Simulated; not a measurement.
# CHN with CH3I: structure and interaction energy, part 2 of 4

Gaussian basis. The steps go on from the part before.

## (7) B3LYP-D4/def2-TZVPPD

ab/in.yaml reads:

```yaml
crystal:
  periodic: [false, false, false]
  atoms:
    - {symbol: C, position_ang: [-0.101952, -0.002664, -2.295437]}
    - {symbol: N, position_ang: [0.962814, -0.349725, -2.051999]}
    - {symbol: H, position_ang: [-1.096680, 0.321662, -2.513335]}
    - {symbol: C, position_ang: [0.263384, -0.062748, 1.419314]}
    - {symbol: I, position_ang: [-1.722763, 0.569375, 0.978335]}
    - {symbol: H, position_ang: [0.742849, 0.740238, 1.970257]}
    - {symbol: H, position_ang: [0.189387, -0.964241, 2.019348]}
    - {symbol: H, position_ang: [0.762861, -0.251897, 0.473418]}
basis:
  gaussian: {orbitals: "def2-TZVPPD.json"}
hamiltonian: {xc: {name: B3LYP}, dispersion: d4}
```

a/in.yaml reads:

```yaml
crystal:
  periodic: [false, false, false]
  atoms:
    - {symbol: C, position_ang: [-0.101952, -0.002664, -2.295437]}
    - {symbol: N, position_ang: [0.962814, -0.349725, -2.051999]}
    - {symbol: H, position_ang: [-1.096680, 0.321662, -2.513335]}
basis:
  gaussian:
    orbitals: "def2-TZVPPD.json"
    ghost_atoms:
      - {symbol: C, position_ang: [0.263384, -0.062748, 1.419314]}
      - {symbol: I, position_ang: [-1.722763, 0.569375, 0.978335]}
      - {symbol: H, position_ang: [0.742849, 0.740238, 1.970257]}
      - {symbol: H, position_ang: [0.189387, -0.964241, 2.019348]}
      - {symbol: H, position_ang: [0.762861, -0.251897, 0.473418]}
hamiltonian: {xc: {name: B3LYP}, dispersion: d4}
```

b/in.yaml reads:

```yaml
crystal:
  periodic: [false, false, false]
  atoms:
    - {symbol: C, position_ang: [0.263384, -0.062748, 1.419314]}
    - {symbol: I, position_ang: [-1.722763, 0.569375, 0.978335]}
    - {symbol: H, position_ang: [0.742849, 0.740238, 1.970257]}
    - {symbol: H, position_ang: [0.189387, -0.964241, 2.019348]}
    - {symbol: H, position_ang: [0.762861, -0.251897, 0.473418]}
basis:
  gaussian:
    orbitals: "def2-TZVPPD.json"
    ghost_atoms:
      - {symbol: C, position_ang: [-0.101952, -0.002664, -2.295437]}
      - {symbol: N, position_ang: [0.962814, -0.349725, -2.051999]}
      - {symbol: H, position_ang: [-1.096680, 0.321662, -2.513335]}
hamiltonian: {xc: {name: B3LYP}, dispersion: d4}
```

Each run has its own folder and the same command.

On the command line:

```console
> dft run in.yaml --threads 4 --pin off --events-out ev --progress --plain --max-ram 9574MiB
```

ab printed (excerpt; [...] marks lines left out):

```text
Functional definition: B3LYP
  name "B3LYP"
  cite "Stephens, Devlin, Chabalowski & Frisch, J. Phys. Chem. 98, 11623 (1994) doi:10.1021/j100096a001"
  cite "Becke, Phys. Rev. A 38, 3098 (1988) doi:10.1103/PhysRevA.38.3098"
  cite "Lee, Yang & Parr, Phys. Rev. B 37, 785 (1988) doi:10.1103/PhysRevB.37.785"
  cite "Vosko, Wilk & Nusair, Can. J. Phys. 58, 1200 (1980) doi:10.1139/p80-159"
[...]
1206 factors; their error is unknown
[...]
mean field -11733.60700428 eV, -431.2021040828 hartree, gradient 2.5e-5 eV, S^2 0.000000; 0 other end points of the search recorded, 0 dependent functions left out
reference -11733.60728182 eV, -431.2021142822 hartree; 24, 24 occupied and 214, 214 virtual orbitals, 1206 factors
Total energy: -11733.82828347 eV, -431.2102359431 hartree
```

Output in a (excerpt; [...] marks lines left out):

```text
[... 6 set-up lines as earlier in the session ...]
[...]
1062 factors; their error is unknown
[...]
mean field -2543.31229421 eV, -93.4650028931 hartree, gradient 2.6e-5 eV, S^2 0.000000; 0 other end points of the search recorded, 0 dependent functions left out
reference -2543.31248793 eV, -93.4650100123 hartree; 7, 7 occupied and 231, 231 virtual orbitals, 1062 factors
Total energy: -2543.34250886 eV, -93.4661132610 hartree
```

Output in b (excerpt; [...] marks lines left out):

```text
[... 6 set-up lines as earlier in the session ...]
[...]
1179 factors; their error is unknown
[...]
mean field -9190.23952457 eV, -337.7350731598 hartree, gradient 1.5e-5 eV, S^2 0.000000; 0 other end points of the search recorded, 0 dependent functions left out
reference -9190.23976431 eV, -337.7350819702 hartree; 17, 17 occupied and 221, 221 virtual orbitals, 1179 factors
Total energy: -9190.34615009 eV, -337.7389915755 hartree
```

Wall times: 2.6 s (ab), 1.2 s (a), 1.8 s (b) on 4 threads of Arm Neoverse V2, shared host.

E(ab) − E(a) − E(b) = -140 meV.

## (8) wB97X-V/def2-TZVPPD

Each input of step 7 (ab, a, b) changes in the same lines:

```diff
-hamiltonian: {xc: {name: B3LYP}, dispersion: d4}
+hamiltonian: {xc: {name: wB97X-V}}
```

Each run has its own folder and the same command.

On the command line:

```console
> dft run in.yaml --threads 4 --pin off --events-out ev --progress --plain --max-ram 9574MiB
```

Output in ab (excerpt; [...] marks lines left out):

```text
Functional definition: wB97X-V
  name "wB97X-V"
  cite "Mardirossian & Head-Gordon, Phys. Chem. Chem. Phys. 16, 9904 (2014) doi:10.1039/C3CP54374A"
  cite "Becke, J. Chem. Phys. 107, 8554 (1997) doi:10.1063/1.475007"
  cite "Vydrov & Van Voorhis, J. Chem. Phys. 133, 244103 (2010) doi:10.1063/1.3521275"
[...]
      + integral(e_c_pw_opposite_spin*poly(b97_u_opposite, cos0, cos1)) + vv10(b, c)
1206 factors; their error is unknown
349 factors; integrals over basis functions are off by at most 3.9e-5 eV
[...]
mean field -11729.31350203 eV, -431.0443207852 hartree, gradient 4.0e-5 eV, S^2 0.000000; 0 other end points of the search recorded, 0 dependent functions left out
reference -11729.31349974 eV, -431.0443207014 hartree; 24, 24 occupied and 214, 214 virtual orbitals, 1206 factors
Total energy: -11729.31349974 eV, -431.0443207014 hartree
```

Output in a (excerpt; [...] marks lines left out):

```text
[... 5 set-up lines as earlier in the session ...]
[...]
      + integral(e_c_pw_opposite_spin*poly(b97_u_opposite, cos0, cos1)) + vv10(b, c)
1062 factors; their error is unknown
305 factors; integrals over basis functions are off by at most 3.1e-5 eV
[...]
mean field -2542.36540614 eV, -93.4302053984 hartree, gradient 6.0e-5 eV, S^2 0.000000; 0 other end points of the search recorded, 0 dependent functions left out
reference -2542.36540455 eV, -93.4302053401 hartree; 7, 7 occupied and 231, 231 virtual orbitals, 1062 factors
Total energy: -2542.36540455 eV, -93.4302053401 hartree
```

Output in b (excerpt; [...] marks lines left out):

```text
[... 5 set-up lines as earlier in the session ...]
[...]
      + integral(e_c_pw_opposite_spin*poly(b97_u_opposite, cos0, cos1)) + vv10(b, c)
1179 factors; their error is unknown
346 factors; integrals over basis functions are off by at most 3.7e-5 eV
[...]
mean field -9186.81419539 eV, -337.6091946343 hartree, gradient 6.1e-5 eV, S^2 0.000000; 0 other end points of the search recorded, 0 dependent functions left out
reference -9186.81419331 eV, -337.6091945578 hartree; 17, 17 occupied and 221, 221 virtual orbitals, 1179 factors
Total energy: -9186.81419331 eV, -337.6091945578 hartree
```

They took 5.5 s (ab), 3.5 s (a), 4.4 s (b) on 4 threads of Arm Neoverse V2, shared host; peak memory 0.58 GiB.

E(ab) − E(a) − E(b) = -134 meV.

## (9) wB97M-V/def2-TZVPPD

Each input of step 8 (ab, a, b) changes in the same lines:

```diff
-hamiltonian: {xc: {name: wB97X-V}}
+hamiltonian: {xc: {name: wB97M-V}}
```

One command serves all of them, each in its own folder.

On the command line:

```console
> dft run in.yaml --threads 4 --pin off --events-out ev --progress --plain --max-ram 9574MiB
```

Log of ab (excerpt; [...] marks lines left out):

```text
Functional definition: wB97M-V
  name "wB97M-V"
  cite "Mardirossian & Head-Gordon, J. Chem. Phys. 144, 214110 (2016) doi:10.1063/1.4952647"
[... 2 set-up lines as earlier in the session ...]
  # Of w^i u^j: cxij and so on, Table III.
[...]
  gx(w, u) = 1 - cx + cx01*u + cx10*w
[...]
      + integral(e_c_pw_mod_opposite_spin*gos(b97_w_opposite, b97_u_opposite)) + vv10(b, c)
1206 factors; their error is unknown
349 factors; integrals over basis functions are off by at most 3.9e-5 eV
[...]
mean field -11728.77873943 eV, -431.0246686224 hartree, gradient 3.6e-5 eV, S^2 0.000000; 0 other end points of the search recorded, 0 dependent functions left out
reference -11728.77880152 eV, -431.0246709041 hartree; 24, 24 occupied and 214, 214 virtual orbitals, 1206 factors
Total energy: -11728.77880152 eV, -431.0246709041 hartree
```

Output in a (excerpt; [...] marks lines left out):

```text
[... 5 set-up lines as earlier in the session ...]
  # Of w^i u^j: cxij and so on, Table III.
[...]
  gx(w, u) = 1 - cx + cx01*u + cx10*w
[...]
      + integral(e_c_pw_mod_opposite_spin*gos(b97_w_opposite, b97_u_opposite)) + vv10(b, c)
1062 factors; their error is unknown
305 factors; integrals over basis functions are off by at most 3.1e-5 eV
[...]
mean field -2542.44586577 eV, -93.4331622354 hartree, gradient 1.1e-5 eV, S^2 0.000000; 0 other end points of the search recorded, 0 dependent functions left out
reference -2542.44590726 eV, -93.4331637600 hartree; 7, 7 occupied and 231, 231 virtual orbitals, 1062 factors
Total energy: -2542.44590726 eV, -93.4331637600 hartree
```

b printed (excerpt; [...] marks lines left out):

```text
[... 5 set-up lines as earlier in the session ...]
  # Of w^i u^j: cxij and so on, Table III.
[...]
  gx(w, u) = 1 - cx + cx01*u + cx10*w
[...]
      + integral(e_c_pw_mod_opposite_spin*gos(b97_w_opposite, b97_u_opposite)) + vv10(b, c)
1179 factors; their error is unknown
346 factors; integrals over basis functions are off by at most 3.7e-5 eV
[...]
mean field -9186.19864332 eV, -337.5865735129 hartree, gradient 7.8e-5 eV, S^2 0.000000; 0 other end points of the search recorded, 0 dependent functions left out
reference -9186.19870190 eV, -337.5865756655 hartree; 17, 17 occupied and 221, 221 virtual orbitals, 1179 factors
Total energy: -9186.19870190 eV, -337.5865756655 hartree
```

They took 6.5 s (ab), 3.6 s (a), 4.9 s (b) on 4 threads of Arm Neoverse V2, shared host; peak memory 0.6 GiB.

E(ab) − E(a) − E(b) = -134 meV.

## (10) B2PLYP/def2-TZVPPD

The same edit goes into each in.yaml of step 9 (ab, a, b):

```diff
-hamiltonian: {xc: {name: wB97M-V}}
+hamiltonian: {xc: {name: B2PLYP}}
```

One command serves all of them, each in its own folder.

On the command line:

```console
> dft run in.yaml --threads 4 --pin off --events-out ev --progress --plain --max-ram 9574MiB
```

Output in ab (excerpt; [...] marks lines left out):

```text
Functional definition: B2PLYP
  name "B2PLYP"
  cite "Grimme, J. Chem. Phys. 124, 034108 (2006) doi:10.1063/1.2148954"
[... 2 set-up lines as earlier in the session ...]
[...]
1569 factors; integrals over basis functions are off by at most 1.0e-3 eV
[...]
mean field -11714.29977456 eV, -430.4925764774 hartree, gradient 9.9e-6 eV, S^2 0.000000; 0 other end points of the search recorded, 0 dependent functions left out
7 core orbitals not correlated: weight in the atoms' cores, before any rotation towards them, 1.000 or more for the frozen orbitals, at most 0.000 for the correlated occupied ones
reference -11714.29994654 eV, -430.4925827975 hartree; 17, 17 occupied and 214, 214 virtual orbitals, 1569 factors
second order -33.51730187 eV of doubles, -0.00000000 eV of singles
Total energy: -11723.34961804 eV, -430.8251520912 hartree
```

a printed (excerpt; [...] marks lines left out):

```text
[... 5 set-up lines as earlier in the session ...]
[...]
1401 factors; integrals over basis functions are off by at most 1.0e-3 eV
[...]
mean field -2538.22764670 eV, -93.2781455438 hartree, gradient 6.2e-6 eV, S^2 0.000000; 0 other end points of the search recorded, 0 dependent functions left out
2 core orbitals not correlated: weight in the atoms' cores, before any rotation towards them, 1.000 or more for the frozen orbitals, at most 0.000 for the correlated occupied ones
reference -2538.22776635 eV, -93.2781499408 hartree; 5, 5 occupied and 231, 231 virtual orbitals, 1401 factors
second order -11.66011890 eV of doubles, -0.00000000 eV of singles
Total energy: -2541.37599845 eV, -93.3938453366 hartree
```

b printed (excerpt; [...] marks lines left out):

```text
[... 5 set-up lines as earlier in the session ...]
[...]
1570 factors; integrals over basis functions are off by at most 1.0e-3 eV
[...]
mean field -9176.01803444 eV, -337.2124430373 hartree, gradient 5.9e-6 eV, S^2 0.000000; 0 other end points of the search recorded, 0 dependent functions left out
5 core orbitals not correlated: weight in the atoms' cores, before any rotation towards them, 1.000 or more for the frozen orbitals, at most 0.000 for the correlated occupied ones
reference -9176.01818051 eV, -337.2124484051 hartree; 12, 12 occupied and 221, 221 virtual orbitals, 1570 factors
second order -21.73893523 eV of doubles, -0.00000000 eV of singles
Total energy: -9181.88769302 eV, -337.4281490115 hartree
```

Times: 4.2 s (ab), 2.3 s (a), 3.5 s (b) on 4 threads of Arm Neoverse V2, shared host; peak memory 0.65 GiB.

E(ab) − E(a) − E(b) = -86 meV.

## (11) BLYP-D4/def2-TZVPPD

The same edit goes into each in.yaml of step 10 (ab, a, b):

```diff
-hamiltonian: {xc: {name: B2PLYP}}
+hamiltonian: {xc: {name: BLYP}, dispersion: d4}
```

The same command starts each run, in its folder.

On the command line:

```console
> dft run in.yaml --threads 4 --pin off --events-out ev --progress --plain --max-ram 9574MiB
```

Output in ab (excerpt; [...] marks lines left out):

```text
Functional definition: BLYP
  name "BLYP"
[... 2 set-up lines as earlier in the session ...]
[...]
1177 factors; their error is unknown
[...]
mean field -11728.09908834 eV, -430.9996919054 hartree, gradient 7.9e-5 eV, S^2 0.000000; 0 other end points of the search recorded, 0 dependent functions left out
reference -11728.09946699 eV, -430.9997058207 hartree; 24, 24 occupied and 214, 214 virtual orbitals, 1177 factors
Total energy: -11728.39339120 eV, -431.0105073362 hartree
```

a printed (excerpt; [...] marks lines left out):

```text
[... 4 set-up lines as earlier in the session ...]
[...]
1062 factors; their error is unknown
[...]
mean field -2542.73900183 eV, -93.4439347870 hartree, gradient 4.6e-5 eV, S^2 0.000000; 0 other end points of the search recorded, 0 dependent functions left out
reference -2542.73926361 eV, -93.4439444070 hartree; 7, 7 occupied and 231, 231 virtual orbitals, 1062 factors
Total energy: -2542.78319223 eV, -93.4455587540 hartree
```

Log of b (excerpt; [...] marks lines left out):

```text
[... 4 set-up lines as earlier in the session ...]
[...]
1150 factors; their error is unknown
[...]
mean field -9185.33048226 eV, -337.5546691824 hartree, gradient 3.9e-5 eV, S^2 0.000000; 0 other end points of the search recorded, 0 dependent functions left out
reference -9185.33081668 eV, -337.5546814722 hartree; 17, 17 occupied and 221, 221 virtual orbitals, 1150 factors
Total energy: -9185.47734811 eV, -337.5600664029 hartree
```

Times: 1.8 s (ab), 1.1 s (a), 1.4 s (b) on 4 threads of Arm Neoverse V2, shared host.

E(ab) − E(a) − E(b) = -133 meV.

## (12) revPBE-D4/def2-TZVPPD

Each input of step 11 (ab, a, b) changes in the same lines:

```diff
-hamiltonian: {xc: {name: BLYP}, dispersion: d4}
+hamiltonian: {xc: {name: revPBE}, dispersion: d4}
```

One command serves all of them, each in its own folder.

On the command line:

```console
> dft run in.yaml --threads 4 --pin off --events-out ev --progress --plain --max-ram 9574MiB
```

Log of ab (excerpt; [...] marks lines left out):

```text
Functional definition: revPBE
  name "revPBE"
  cite "Zhang & Yang, Phys. Rev. Lett. 80, 890 (1998) doi:10.1103/PhysRevLett.80.890"
[... 1 set-up line as earlier in the session ...]
[...]
1177 factors; their error is unknown
[...]
mean field -11730.96879759 eV, -431.1051517752 hartree, gradient 7.6e-5 eV, S^2 0.000000; 0 other end points of the search recorded, 0 dependent functions left out
reference -11730.96886682 eV, -431.1051543194 hartree; 24, 24 occupied and 214, 214 virtual orbitals, 1177 factors
Total energy: -11731.35648026 eV, -431.1193988504 hartree
```

Output in a (excerpt; [...] marks lines left out):

```text
[... 4 set-up lines as earlier in the session ...]
[...]
1062 factors; their error is unknown
[...]
mean field -2542.61813958 eV, -93.4394931811 hartree, gradient 4.8e-5 eV, S^2 0.000000; 0 other end points of the search recorded, 0 dependent functions left out
reference -2542.61818307 eV, -93.4394947793 hartree; 7, 7 occupied and 231, 231 virtual orbitals, 1062 factors
Total energy: -2542.69279279 eV, -93.4422366359 hartree
```

b printed (excerpt; [...] marks lines left out):

```text
[... 4 set-up lines as earlier in the session ...]
[...]
1150 factors; their error is unknown
[...]
mean field -9188.32581381 eV, -337.6647455867 hartree, gradient 4.2e-5 eV, S^2 0.000000; 0 other end points of the search recorded, 0 dependent functions left out
reference -9188.32588079 eV, -337.6647480481 hartree; 17, 17 occupied and 221, 221 virtual orbitals, 1150 factors
Total energy: -9188.53131033 eV, -337.6722974445 hartree
```

They took 1.6 s (ab), 0.95 s (a), 1.4 s (b) on 4 threads of Arm Neoverse V2, shared host.

E(ab) − E(a) − E(b) = -132 meV.

## (13) B97M-V/def2-TZVPPD

The same edit goes into each in.yaml of step 12 (ab, a, b):

```diff
-hamiltonian: {xc: {name: revPBE}, dispersion: d4}
+hamiltonian: {xc: {name: B97M-V}}
```

Each run has its own folder and the same command.

On the command line:

```console
> dft run in.yaml --threads 4 --pin off --events-out ev --progress --plain --max-ram 9574MiB
```

Output in ab (excerpt; [...] marks lines left out):

```text
Functional definition: B97M-V
  name "B97M-V"
  cite "Mardirossian & Head-Gordon, J. Chem. Phys. 142, 074111 (2015) doi:10.1063/1.4907719"
[... 2 set-up lines as earlier in the session ...]
  # Of w^i u^j: cxij and so on, Table III.
[...]
  gx(w, u) = cx00 + cx01*u + cx02*u^2 + (cx10 + cx11*u)*w
[...]
  gos(w, u) = cos00 + cos01*u + cos03*u^3 + cos10*w + cos32*w^3*u^2
[...]
      + integral(e_c_pw_mod_opposite_spin*gos(b97_w_opposite, b97_u_opposite)) + vv10(b, c)
1177 factors; their error is unknown
[...]
mean field -11730.13976760 eV, -431.0746854850 hartree, gradient 3.7e-5 eV, S^2 0.000000; 0 other end points of the search recorded, 0 dependent functions left out
reference -11730.13984409 eV, -431.0746882961 hartree; 24, 24 occupied and 214, 214 virtual orbitals, 1177 factors
Total energy: -11730.13984409 eV, -431.0746882961 hartree
```

a printed (excerpt; [...] marks lines left out):

```text
[... 5 set-up lines as earlier in the session ...]
  # Of w^i u^j: cxij and so on, Table III.
[...]
  gx(w, u) = cx00 + cx01*u + cx02*u^2 + (cx10 + cx11*u)*w
[...]
  gos(w, u) = cos00 + cos01*u + cos03*u^3 + cos10*w + cos32*w^3*u^2
[...]
      + integral(e_c_pw_mod_opposite_spin*gos(b97_w_opposite, b97_u_opposite)) + vv10(b, c)
1062 factors; their error is unknown
[...]
mean field -2542.94301074 eV, -93.4514319759 hartree, gradient 4.0e-5 eV, S^2 0.000000; 0 other end points of the search recorded, 0 dependent functions left out
reference -2542.94305858 eV, -93.4514337341 hartree; 7, 7 occupied and 231, 231 virtual orbitals, 1062 factors
Total energy: -2542.94305858 eV, -93.4514337341 hartree
```

Output in b (excerpt; [...] marks lines left out):

```text
[... 5 set-up lines as earlier in the session ...]
  # Of w^i u^j: cxij and so on, Table III.
[...]
  gx(w, u) = cx00 + cx01*u + cx02*u^2 + (cx10 + cx11*u)*w
[...]
  gos(w, u) = cos00 + cos01*u + cos03*u^3 + cos10*w + cos32*w^3*u^2
[...]
      + integral(e_c_pw_mod_opposite_spin*gos(b97_w_opposite, b97_u_opposite)) + vv10(b, c)
1150 factors; their error is unknown
[...]
mean field -9187.05943210 eV, -337.6182069171 hartree, gradient 3.0e-5 eV, S^2 0.000000; 0 other end points of the search recorded, 0 dependent functions left out
reference -9187.05950519 eV, -337.6182096031 hartree; 17, 17 occupied and 221, 221 virtual orbitals, 1150 factors
Total energy: -9187.05950519 eV, -337.6182096031 hartree
```

Wall times: 6.5 s (ab), 3.8 s (a), 5.5 s (b) on 4 threads of Arm Neoverse V2, shared host.

Interaction energy, ab − a − b: -137 meV.

(Part 2 of 4 ends here.)
